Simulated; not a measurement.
Crystal: MnZn.

```
Zn Mn
1.0
     2.64149    0.00000    0.00000
    -1.32075    2.28760    0.00000
     0.00000    0.00000    4.40095
Zn Mn
1 1
Direct
  0.33333 0.66667 0.00000
  0.66667 0.33333 0.50000
```

The cell comes from a database or a generator and needn't be the stable form of this composition.

| Property | Result |
| --- | --- |
| Program | unnamed code |
| Task | single point |
| Functional | PBE |
| Potentials or basis | built-in PAW |
| Cutoff | 420 eV (not typed: the program's choice for these potentials) |
| k mesh | 11 × 11 × 6 |
| Occupations | fermi-dirac, width 0.05 eV |
| Spin | collinear spin, ferromagnetic start |
| Starting moments | [0.0, 4.0] μB |

On this cell: pressure -2.5 GPa; largest force under 0.003 eV/Å; net moment 2.25 μB per cell; site moments Zn -0.05; Mn +2.27 μB; band gap on the k mesh none (metal or under the smearing width).

The same run follows on a disturbed copy (atoms moved at random, drawn with an rms of 0.05 Å):

```
Zn Mn
1.0
     2.64149    0.00000    0.00000
    -1.32075    2.28760    0.00000
     0.00000    0.00000    4.40095
Zn Mn
1 1
Direct
  0.34244 0.68341 0.99655
  0.68498 0.33222 0.50755
```

What changes?

The energy (extrapolated to zero smearing) moves by +5.5 meV/atom; pressure -2.3 GPa; largest force 0.352 eV/Å; net moment 2.25 μB per cell; site moments Zn -0.04; Mn +2.26 μB; band gap on the k mesh none (metal or under the smearing width).

Forces on the atoms (eV/Å):
```
Zn   0.065 -0.061  0.341
Mn  -0.065  0.061 -0.341
```

Stress tensor (GPa, compression positive):
```
-2.95  0.58  0.11
 0.58 -1.98 -0.10
 0.11 -0.10 -2.09
```

Of two timed runs behind this (PBE single point; inputs of 2 atoms), the shorter took 17 s of wall time and the longer 77 s, on 2 threads of AMD EPYC 7B13 (Zen 3). Launch command: `dft run input.yaml --threads 2 --pin off --max-ram 5120MiB --backend cpu --events-out ev --progress --plain --runs-dir out`. The hosts were shared, so the times are rough. The program was a development build.
